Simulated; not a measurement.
# ScGe+ (quintet): PBE0, B3LYP, wB97M-V over a scan of the distance Sc1–Ge2, def2-SVP, part 2 of 3

Gaussian basis; def2-SVP, all electrons in the functionals. The steps go on from the part before.

**14. B3LYP, 2.771 Å**

The input, in.yaml:

```yaml
crystal:
  periodic: [false, false, false]
  atoms:
    - {symbol: Sc, position_ang: [0.000000, 0.000000, 0.000000]}
    - {symbol: Ge, position_ang: [0.000000, 0.000000, 2.771000]}
basis:
  gaussian: {orbitals: def2-SVP}
total_charge: 1
magnetization: {spin_polarized: true, initial_magnetization: 4}
hamiltonian: {xc: {name: B3LYP}}
```

Command:

```
> dft run in.yaml --threads 1 --pin off --events-out ev --progress --plain --max-ram 2393MiB
```

What it wrote, shortened:

```text
Functional definition: B3LYP
  name "B3LYP"
  cite "Stephens, Devlin, Chabalowski & Frisch, J. Phys. Chem. 98, 11623 (1994) doi:10.1021/j100096a001"
  cite "Becke, Phys. Rev. A 38, 3098 (1988) doi:10.1103/PhysRevA.38.3098"
  cite "Lee, Yang & Parr, Phys. Rev. B 37, 785 (1988) doi:10.1103/PhysRevB.37.785"
  cite "Vosko, Wilk & Nusair, Can. J. Phys. 58, 1200 (1980) doi:10.1139/p80-159"
[...]
664 factors; integrals over basis functions are off by at most 6.2e-4 eV
[...]
mean field -77200.44137461 eV, -2837.0638921785 hartree, gradient 1.0e-6 eV, S^2 6.000858; 4 other end points of the search recorded, 0 dependent functions left out
reference -77200.44159142 eV, -2837.0639001461 hartree; 28, 24 occupied and 35, 39 virtual orbitals, 664 factors
Total energy: -77200.44159142 eV, -2837.0639001461 hartree
```

Run time: 11 s. Hardware: 1 thread of Intel Xeon at 2.60GHz, shared host.

From the report: ⟨S²⟩ of the determinant 6.001 (pure quintet: 6.00).

**15. B3LYP, 3.085 Å**

in.yaml: that of step 14 with these lines changed.

```diff
@@ -4,3 +4,3 @@
     - {symbol: Sc, position_ang: [0.000000, 0.000000, 0.000000]}
-    - {symbol: Ge, position_ang: [0.000000, 0.000000, 2.771000]}
+    - {symbol: Ge, position_ang: [0.000000, 0.000000, 3.085000]}
 basis:
```

Same command.

What it wrote, shortened:

```text
Functional definition: B3LYP
  name "B3LYP"
  cite "Stephens, Devlin, Chabalowski & Frisch, J. Phys. Chem. 98, 11623 (1994) doi:10.1021/j100096a001"
  cite "Becke, Phys. Rev. A 38, 3098 (1988) doi:10.1103/PhysRevA.38.3098"
  cite "Lee, Yang & Parr, Phys. Rev. B 37, 785 (1988) doi:10.1103/PhysRevB.37.785"
  cite "Vosko, Wilk & Nusair, Can. J. Phys. 58, 1200 (1980) doi:10.1139/p80-159"
[...]
664 factors; integrals over basis functions are off by at most 5.6e-4 eV
[...]
mean field -77200.08901971 eV, -2837.0509433747 hartree, gradient 2.7e-6 eV, S^2 6.000960; 13 other end points of the search recorded, 0 dependent functions left out
reference -77200.08923031 eV, -2837.0509511140 hartree; 28, 24 occupied and 35, 39 virtual orbitals, 664 factors
Total energy: -77200.08923031 eV, -2837.0509511140 hartree
```

It took 30 s on 1 thread of Intel Xeon at 2.60GHz, shared host.

From the report: ⟨S²⟩ of the determinant 6.001 (pure quintet: 6.00).

**16. B3LYP, 3.463 Å**

in.yaml: that of step 15 with these lines changed.

```diff
@@ -4,3 +4,3 @@
     - {symbol: Sc, position_ang: [0.000000, 0.000000, 0.000000]}
-    - {symbol: Ge, position_ang: [0.000000, 0.000000, 3.085000]}
+    - {symbol: Ge, position_ang: [0.000000, 0.000000, 3.463000]}
 basis:
```

Launched as before.

What it wrote, shortened:

```text
Functional definition: B3LYP
  name "B3LYP"
  cite "Stephens, Devlin, Chabalowski & Frisch, J. Phys. Chem. 98, 11623 (1994) doi:10.1021/j100096a001"
  cite "Becke, Phys. Rev. A 38, 3098 (1988) doi:10.1103/PhysRevA.38.3098"
  cite "Lee, Yang & Parr, Phys. Rev. B 37, 785 (1988) doi:10.1103/PhysRevB.37.785"
  cite "Vosko, Wilk & Nusair, Can. J. Phys. 58, 1200 (1980) doi:10.1139/p80-159"
[...]
664 factors; integrals over basis functions are off by at most 3.8e-4 eV
[...]
mean field -77199.64945039 eV, -2837.0347894999 hartree, gradient 7.0e-6 eV, S^2 6.001216; 11 other end points of the search recorded, 0 dependent functions left out
reference -77199.64965879 eV, -2837.0347971585 hartree; 28, 24 occupied and 35, 39 virtual orbitals, 664 factors
Total energy: -77199.64965879 eV, -2837.0347971585 hartree
```

Wall time 48 s (1 thread of Intel Xeon at 2.60GHz, shared host).

From the report: ⟨S²⟩ of the determinant 6.001 (pure quintet: 6.00).

From 3.085 Å: +42.4 kJ/mol.

**17. B3LYP, 4.009 Å**

in.yaml: that of step 16 with these lines changed.

```diff
@@ -4,3 +4,3 @@
     - {symbol: Sc, position_ang: [0.000000, 0.000000, 0.000000]}
-    - {symbol: Ge, position_ang: [0.000000, 0.000000, 3.463000]}
+    - {symbol: Ge, position_ang: [0.000000, 0.000000, 4.009000]}
 basis:
```

The command is unchanged.

What it wrote, shortened:

```text
Functional definition: B3LYP
  name "B3LYP"
  cite "Stephens, Devlin, Chabalowski & Frisch, J. Phys. Chem. 98, 11623 (1994) doi:10.1021/j100096a001"
  cite "Becke, Phys. Rev. A 38, 3098 (1988) doi:10.1103/PhysRevA.38.3098"
  cite "Lee, Yang & Parr, Phys. Rev. B 37, 785 (1988) doi:10.1103/PhysRevB.37.785"
  cite "Vosko, Wilk & Nusair, Can. J. Phys. 58, 1200 (1980) doi:10.1139/p80-159"
[...]
664 factors; integrals over basis functions are off by at most 2.4e-4 eV
[...]
mean field -77199.33038356 eV, -2837.0230640101 hartree, gradient 8.0e-7 eV, S^2 6.002119; 10 other end points of the search recorded, 0 dependent functions left out
reference -77199.33059510 eV, -2837.0230717843 hartree; 28, 24 occupied and 35, 39 virtual orbitals, 664 factors
Total energy: -77199.33059510 eV, -2837.0230717843 hartree
```

It took 48 s on 1 thread of Intel Xeon at 2.60GHz, shared host; peak memory 0.25 GiB.

From the report: ⟨S²⟩ of the determinant 6.002 (pure quintet: 6.00).

From 3.085 Å: +73.2 kJ/mol.

**18. B3LYP, 4.693 Å**

in.yaml: that of step 17 with these lines changed.

```diff
@@ -4,3 +4,3 @@
     - {symbol: Sc, position_ang: [0.000000, 0.000000, 0.000000]}
-    - {symbol: Ge, position_ang: [0.000000, 0.000000, 4.009000]}
+    - {symbol: Ge, position_ang: [0.000000, 0.000000, 4.693000]}
 basis:
```

Launched as before.

What it wrote, shortened:

```text
Functional definition: B3LYP
  name "B3LYP"
  cite "Stephens, Devlin, Chabalowski & Frisch, J. Phys. Chem. 98, 11623 (1994) doi:10.1021/j100096a001"
  cite "Becke, Phys. Rev. A 38, 3098 (1988) doi:10.1103/PhysRevA.38.3098"
  cite "Lee, Yang & Parr, Phys. Rev. B 37, 785 (1988) doi:10.1103/PhysRevB.37.785"
  cite "Vosko, Wilk & Nusair, Can. J. Phys. 58, 1200 (1980) doi:10.1139/p80-159"
[...]
664 factors; integrals over basis functions are off by at most 1.4e-4 eV
[...]
mean field -77199.10899740 eV, -2837.0149282191 hartree, gradient 1.1e-7 eV, S^2 6.002042; 25 other end points of the search recorded, 0 dependent functions left out
reference -77199.10920680 eV, -2837.0149359141 hartree; 28, 24 occupied and 35, 39 virtual orbitals, 664 factors
Total energy: -77199.10920680 eV, -2837.0149359141 hartree
```

It took 2 min on 1 thread of Intel Xeon at 2.60GHz, shared host; peak memory 0.25 GiB.

From the report: ⟨S²⟩ of the determinant 6.002 (pure quintet: 6.00).

From 3.085 Å: +94.6 kJ/mol.

**19. B3LYP, 5.623 Å**

in.yaml: that of step 18 with these lines changed.

```diff
@@ -4,3 +4,3 @@
     - {symbol: Sc, position_ang: [0.000000, 0.000000, 0.000000]}
-    - {symbol: Ge, position_ang: [0.000000, 0.000000, 4.693000]}
+    - {symbol: Ge, position_ang: [0.000000, 0.000000, 5.623000]}
 basis:
```

Launched as before.

What it wrote, shortened:

```text
Functional definition: B3LYP
  name "B3LYP"
  cite "Stephens, Devlin, Chabalowski & Frisch, J. Phys. Chem. 98, 11623 (1994) doi:10.1021/j100096a001"
  cite "Becke, Phys. Rev. A 38, 3098 (1988) doi:10.1103/PhysRevA.38.3098"
  cite "Lee, Yang & Parr, Phys. Rev. B 37, 785 (1988) doi:10.1103/PhysRevB.37.785"
  cite "Vosko, Wilk & Nusair, Can. J. Phys. 58, 1200 (1980) doi:10.1139/p80-159"
[...]
664 factors; integrals over basis functions are off by at most 1.5e-4 eV
[...]
mean field -77198.94264776 eV, -2837.0088149826 hartree, gradient 1.9e-6 eV, S^2 6.002010; 10 other end points of the search recorded, 0 dependent functions left out
reference -77198.94289205 eV, -2837.0088239601 hartree; 28, 24 occupied and 35, 39 virtual orbitals, 664 factors
Total energy: -77198.94289205 eV, -2837.0088239601 hartree
```

Wall time 1.7 min (1 thread of Intel Xeon at 2.60GHz, shared host); peak memory 0.25 GiB.

From the report: ⟨S²⟩ of the determinant 6.002 (pure quintet: 6.00).

From 3.085 Å: +110.6 kJ/mol.

**20. wB97M-V, 2.037 Å**

The input, in.yaml:

```yaml
crystal:
  periodic: [false, false, false]
  atoms:
    - {symbol: Sc, position_ang: [0.000000, 0.000000, 0.000000]}
    - {symbol: Ge, position_ang: [0.000000, 0.000000, 2.037000]}
basis:
  gaussian: {orbitals: def2-SVP}
total_charge: 1
magnetization: {spin_polarized: true, initial_magnetization: 4}
hamiltonian: {xc: {name: wB97M-V}}
output: {orbitals: {seedname: orbitals}}
```

Same command.

What it wrote, shortened:

```text
Functional definition: wB97M-V
  name "wB97M-V"
  cite "Mardirossian & Head-Gordon, J. Chem. Phys. 144, 214110 (2016) doi:10.1063/1.4952647"
  cite "Becke, J. Chem. Phys. 107, 8554 (1997) doi:10.1063/1.475007"
  cite "Vydrov & Van Voorhis, J. Chem. Phys. 133, 244103 (2010) doi:10.1063/1.3521275"
  # Of w^i u^j: cxij and so on, Table III.
[...]
  gx(w, u) = 1 - cx + cx01*u + cx10*w
[...]
661 factors; integrals over basis functions are off by at most 7.5e-4 eV
150 factors; integrals over basis functions are off by at most 2.5e-5 eV
[...]
mean field -77192.80826294 eV, -2836.7833804985 hartree, gradient 2.5e-6 eV, S^2 6.001665; 2 other end points of the search recorded, 0 dependent functions left out
reference -77192.80829226 eV, -2836.7833815758 hartree; 28, 24 occupied and 35, 39 virtual orbitals, 661 factors
Total energy: -77192.80829226 eV, -2836.7833815758 hartree
```

It took 34 s on 1 thread of Intel Xeon at 2.60GHz, shared host; peak memory 0.38 GiB.

From the report: ⟨S²⟩ of the determinant 6.002 (pure quintet: 6.00).

**21. wB97M-V, 2.259 Å**

The input, in.yaml:

```yaml
crystal:
  periodic: [false, false, false]
  atoms:
    - {symbol: Sc, position_ang: [0.000000, 0.000000, 0.000000]}
    - {symbol: Ge, position_ang: [0.000000, 0.000000, 2.259000]}
basis:
  gaussian: {orbitals: def2-SVP}
total_charge: 1
magnetization: {spin_polarized: true, initial_magnetization: 4}
hamiltonian: {xc: {name: wB97M-V}}
output: {forces: true, orbitals: {seedname: orbitals}}
```

The command is unchanged.

What it wrote:

```text
Functional definition: wB97M-V
  name "wB97M-V"
  cite "Mardirossian & Head-Gordon, J. Chem. Phys. 144, 214110 (2016) doi:10.1063/1.4952647"
  cite "Becke, J. Chem. Phys. 107, 8554 (1997) doi:10.1063/1.475007"
  cite "Vydrov & Van Voorhis, J. Chem. Phys. 133, 244103 (2010) doi:10.1063/1.3521275"
  # Of w^i u^j: cxij and so on, Table III.
  parameter omega = 0.3/bohr
  parameter cx = 0.15
  parameter cx01 = 1.007
  parameter cx10 = 0.259
  parameter css00 = 0.443
  parameter css04 = -1.437
  parameter css10 = -4.535
  parameter css20 = -3.390
  parameter css43 = 4.278
  parameter cos00 = 1.000
  parameter cos10 = 1.358
  parameter cos20 = 2.924
  parameter cos21 = -8.812
  parameter cos60 = -1.390
  parameter cos61 = 9.142
  parameter b = 6.0
  parameter c = 0.01
  gx(w, u) = 1 - cx + cx01*u + cx10*w
  gss(w, u) = css00 + css04*u^4 + css10*w + css20*w^2 + css43*w^4*u^3
  gos(w, u) = cos00 + cos10*w + (cos20 + cos21*u)*w^2 + (cos60 + cos61*u)*w^6
  exchange = spin_sum(e_x_unif_sr(omega)*gx(b97_w, b97_u_x)) + cx*exact_x_sr(omega) + exact_x_lr(omega)
  correlation = spin_sum(e_c_pw_mod_same_spin*gss(b97_w, b97_u_same))
      + integral(e_c_pw_mod_opposite_spin*gos(b97_w_opposite, b97_u_opposite)) + vv10(b, c)
664 factors; integrals over basis functions are off by at most 7.2e-4 eV
153 factors; integrals over basis functions are off by at most 2.7e-5 eV
mean field evaluation 1: about -77192.6309 eV, gradient 1.2e1 eV
mean field evaluation 2: about -77193.3062 eV, gradient 1.2e1 eV
mean field evaluation 4: about -77194.1297 eV, gradient 1.2e0 eV
mean field evaluation 8: about -77194.1974 eV, gradient 1.4e-1 eV
mean field evaluation 16: about -77194.1989 eV, gradient 4.0e-4 eV
mean field evaluation 32: about -77194.2052 eV, gradient 2.0e-5 eV
mean field -77194.20521902 eV, -2836.8347176875 hartree, gradient 5.1e-6 eV, S^2 6.001857; 4 other end points of the search recorded, 0 dependent functions left out
the calculation of the forces begins
reference -77194.20525242 eV, -2836.8347189148 hartree; 28, 24 occupied and 35, 39 virtual orbitals, 664 factors
Total energy: -77194.20525242 eV, -2836.8347189148 hartree
Atom 0 at     0.000000     0.000000     0.000000 Å, force    -0.000000     0.000000    -3.455736 eV/Å
Atom 1 at     0.000000     0.000000     2.259000 Å, force     0.000000    -0.000000     3.455736 eV/Å
Dipole moment:     0.000000    -0.000000    -1.315444 e Å
```

Wall time 29 s (1 thread of Intel Xeon at 2.60GHz, shared host); peak memory 0.36 GiB.

From the report: ⟨S²⟩ of the determinant 6.002 (pure quintet: 6.00).

**22. wB97M-V, 2.557 Å**

in.yaml: that of step 21 with these lines changed.

```diff
@@ -4,3 +4,3 @@
     - {symbol: Sc, position_ang: [0.000000, 0.000000, 0.000000]}
-    - {symbol: Ge, position_ang: [0.000000, 0.000000, 2.259000]}
+    - {symbol: Ge, position_ang: [0.000000, 0.000000, 2.557200]}
 basis:
```

Launched as before.

What it wrote:

```text
Functional definition: wB97M-V
  name "wB97M-V"
  cite "Mardirossian & Head-Gordon, J. Chem. Phys. 144, 214110 (2016) doi:10.1063/1.4952647"
  cite "Becke, J. Chem. Phys. 107, 8554 (1997) doi:10.1063/1.475007"
  cite "Vydrov & Van Voorhis, J. Chem. Phys. 133, 244103 (2010) doi:10.1063/1.3521275"
  # Of w^i u^j: cxij and so on, Table III.
  parameter omega = 0.3/bohr
  parameter cx = 0.15
  parameter cx01 = 1.007
  parameter cx10 = 0.259
  parameter css00 = 0.443
  parameter css04 = -1.437
  parameter css10 = -4.535
  parameter css20 = -3.390
  parameter css43 = 4.278
  parameter cos00 = 1.000
  parameter cos10 = 1.358
  parameter cos20 = 2.924
  parameter cos21 = -8.812
  parameter cos60 = -1.390
  parameter cos61 = 9.142
  parameter b = 6.0
  parameter c = 0.01
  gx(w, u) = 1 - cx + cx01*u + cx10*w
  gss(w, u) = css00 + css04*u^4 + css10*w + css20*w^2 + css43*w^4*u^3
  gos(w, u) = cos00 + cos10*w + (cos20 + cos21*u)*w^2 + (cos60 + cos61*u)*w^6
  exchange = spin_sum(e_x_unif_sr(omega)*gx(b97_w, b97_u_x)) + cx*exact_x_sr(omega) + exact_x_lr(omega)
  correlation = spin_sum(e_c_pw_mod_same_spin*gss(b97_w, b97_u_same))
      + integral(e_c_pw_mod_opposite_spin*gos(b97_w_opposite, b97_u_opposite)) + vv10(b, c)
664 factors; integrals over basis functions are off by at most 4.3e-4 eV
153 factors; integrals over basis functions are off by at most 3.0e-5 eV
mean field evaluation 1: about -77191.7857 eV, gradient 1.4e1 eV
mean field evaluation 2: about -77190.3386 eV, gradient 2.4e1 eV
mean field evaluation 4: about -77194.4040 eV, gradient 1.6e0 eV
mean field evaluation 8: about -77194.5329 eV, gradient 2.9e-1 eV
mean field evaluation 16: about -77194.5410 eV, gradient 1.8e-3 eV
mean field evaluation 32: about -77194.5914 eV, gradient 3.8e-5 eV
mean field -77194.59136003 eV, -2836.8489081079 hartree, gradient 4.6e-6 eV, S^2 6.002059; 4 other end points of the search recorded, 0 dependent functions left out
the calculation of the forces begins
reference -77194.59139865 eV, -2836.8489095270 hartree; 28, 24 occupied and 35, 39 virtual orbitals, 664 factors
Total energy: -77194.59139865 eV, -2836.8489095270 hartree
Atom 0 at     0.000000     0.000000     0.000000 Å, force    -0.000000     0.000000     0.233310 eV/Å
Atom 1 at     0.000000     0.000000     2.557200 Å, force     0.000000    -0.000000    -0.233310 eV/Å
Dipole moment:    -0.000000     0.000000    -1.600973 e Å
```

It took 33 s on 1 thread of Intel Xeon at 2.60GHz, shared host; peak memory 0.36 GiB.

From the report: ⟨S²⟩ of the determinant 6.002 (pure quintet: 6.00).

**23. wB97M-V, 2.771 Å**

in.yaml: that of step 22 with these lines changed.

```diff
@@ -4,3 +4,3 @@
     - {symbol: Sc, position_ang: [0.000000, 0.000000, 0.000000]}
-    - {symbol: Ge, position_ang: [0.000000, 0.000000, 2.557200]}
+    - {symbol: Ge, position_ang: [0.000000, 0.000000, 2.771000]}
 basis:
```

Launched as before.

What it wrote:

```text
Functional definition: wB97M-V
  name "wB97M-V"
  cite "Mardirossian & Head-Gordon, J. Chem. Phys. 144, 214110 (2016) doi:10.1063/1.4952647"
  cite "Becke, J. Chem. Phys. 107, 8554 (1997) doi:10.1063/1.475007"
  cite "Vydrov & Van Voorhis, J. Chem. Phys. 133, 244103 (2010) doi:10.1063/1.3521275"
  # Of w^i u^j: cxij and so on, Table III.
  parameter omega = 0.3/bohr
  parameter cx = 0.15
  parameter cx01 = 1.007
  parameter cx10 = 0.259
  parameter css00 = 0.443
  parameter css04 = -1.437
  parameter css10 = -4.535
  parameter css20 = -3.390
  parameter css43 = 4.278
  parameter cos00 = 1.000
  parameter cos10 = 1.358
  parameter cos20 = 2.924
  parameter cos21 = -8.812
  parameter cos60 = -1.390
  parameter cos61 = 9.142
  parameter b = 6.0
  parameter c = 0.01
  gx(w, u) = 1 - cx + cx01*u + cx10*w
  gss(w, u) = css00 + css04*u^4 + css10*w + css20*w^2 + css43*w^4*u^3
  gos(w, u) = cos00 + cos10*w + (cos20 + cos21*u)*w^2 + (cos60 + cos61*u)*w^6
  exchange = spin_sum(e_x_unif_sr(omega)*gx(b97_w, b97_u_x)) + cx*exact_x_sr(omega) + exact_x_lr(omega)
  correlation = spin_sum(e_c_pw_mod_same_spin*gss(b97_w, b97_u_same))
      + integral(e_c_pw_mod_opposite_spin*gos(b97_w_opposite, b97_u_opposite)) + vv10(b, c)
664 factors; integrals over basis functions are off by at most 6.2e-4 eV
153 factors; integrals over basis functions are off by at most 3.1e-5 eV
mean field evaluation 1: about -77190.3576 eV, gradient 1.5e1 eV
mean field evaluation 2: about -77181.4363 eV, gradient 4.0e1 eV
mean field evaluation 4: about -77194.0707 eV, gradient 2.4e0 eV
mean field evaluation 8: about -77194.3027 eV, gradient 2.5e-1 eV
mean field evaluation 16: about -77194.3175 eV, gradient 7.1e-3 eV
mean field evaluation 32: about -77194.4234 eV, gradient 6.2e-2 eV
mean field evaluation 64: about -77194.4243 eV, gradient 4.9e-2 eV
mean field -77194.42528732 eV, -2836.8428050484 hartree, gradient 1.7e-6 eV, S^2 6.001994; 2 other end points of the search recorded, 0 dependent functions left out
the calculation of the forces begins
reference -77194.42532245 eV, -2836.8428063393 hartree; 28, 24 occupied and 35, 39 virtual orbitals, 664 factors
Total energy: -77194.42532245 eV, -2836.8428063393 hartree
Atom 0 at     0.000000     0.000000     0.000000 Å, force     0.000000    -0.000000     1.208507 eV/Å
Atom 1 at     0.000000     0.000000     2.771000 Å, force    -0.000000     0.000000    -1.208507 eV/Å
Dipole moment:     0.000000     0.000000    -1.950262 e Å
```

Run time: 1.8 min. Hardware: 1 thread of Intel Xeon at 2.60GHz, shared host; peak memory 0.38 GiB.

From the report: ⟨S²⟩ of the determinant 6.002 (pure quintet: 6.00).

**24. wB97M-V, 3.085 Å**

The input, in.yaml:

```yaml
crystal:
  periodic: [false, false, false]
  atoms:
    - {symbol: Sc, position_ang: [0.000000, 0.000000, 0.000000]}
    - {symbol: Ge, position_ang: [0.000000, 0.000000, 3.085000]}
basis:
  gaussian: {orbitals: def2-SVP}
total_charge: 1
magnetization: {spin_polarized: true, initial_magnetization: 4}
hamiltonian: {xc: {name: wB97M-V}}
output: {orbitals: {seedname: orbitals}}
```

The command is unchanged.

What it wrote, shortened:

```text
Functional definition: wB97M-V
  name "wB97M-V"
  cite "Mardirossian & Head-Gordon, J. Chem. Phys. 144, 214110 (2016) doi:10.1063/1.4952647"
  cite "Becke, J. Chem. Phys. 107, 8554 (1997) doi:10.1063/1.475007"
  cite "Vydrov & Van Voorhis, J. Chem. Phys. 133, 244103 (2010) doi:10.1063/1.3521275"
  # Of w^i u^j: cxij and so on, Table III.
[...]
  gx(w, u) = 1 - cx + cx01*u + cx10*w
[...]
664 factors; integrals over basis functions are off by at most 5.6e-4 eV
153 factors; integrals over basis functions are off by at most 3.2e-5 eV
[...]
mean field -77193.97143131 eV, -2836.8261261474 hartree, gradient 6.6e-6 eV, S^2 6.002542; 5 other end points of the search recorded, 0 dependent functions left out
reference -77193.97146871 eV, -2836.8261275219 hartree; 28, 24 occupied and 35, 39 virtual orbitals, 664 factors
Total energy: -77193.97146871 eV, -2836.8261275219 hartree
```

It took 32 s on 1 thread of Intel Xeon at 2.60GHz, shared host; peak memory 0.36 GiB.

From the report: ⟨S²⟩ of the determinant 6.003 (pure quintet: 6.00).

(Continued in part 3 of 3.)
